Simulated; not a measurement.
# C⁺ in [He] 2s2 2p1: an all-electron calculation

Aim: the levels, the sizes of the orbitals and the parts of the energy of the carbon ion C+.

Program: a radial shooting solver on a logarithmic mesh, Libxc functionals. Level of theory: Dirac Kohn-Sham, PBEsol, spin-unpolarised, spherical densities, point nucleus; open shells fill j = l - 1/2 first. These are calculated values, not measurements, unless marked.

## 1. What is computed

```
element       : carbon (Z = 6)
charge        : +1
electrons     : 5
configuration : [He] 2s2 2p1
```

## 2. Self-consistent calculation

The run's settings:

```text
Z 6
configuration [He] 2s2 2p1
relativity Dirac
functional pbe_sol,pbe_sol
spin unpolarised
j_filling energy
nucleus point
c 137.035999084
```

Q: Predict the outcome of this run.

**Answer**, as computed:

| quantity | value |
| --- | --- |
| total energy | -37.19717 hartree |
| exchange-correlation share of it | 12.31 % |
| −T/E | 0.9974 |
| highest occupied level | 2p1/2, -16.912 eV |
| most extended occupied level | 2p1/2, <r> = 1.51 bohr |
| radius at density 0.001 e/bohr³ | 3.18 bohr |
| maxima of the radial density | 2 |
| ionisation energy, NIST | 24.383 (exp.) eV |

The radial density shows 2 maxima for 2 occupied principal shells. Minus the highest eigenvalue, 16.912 eV, is 69 % of the tabulated ionisation energy (24.383 eV); the potential of a semilocal functional falls off too fast, so its top eigenvalue is too shallow. Spin polarisation and multiplet splitting are left out.

**Sources of the measured values.**

NIST reports: ionisation energy of C⁺ 24.3831 eV.

Cost: the run behind this needed 0.04 s on one thread (processor not recorded).
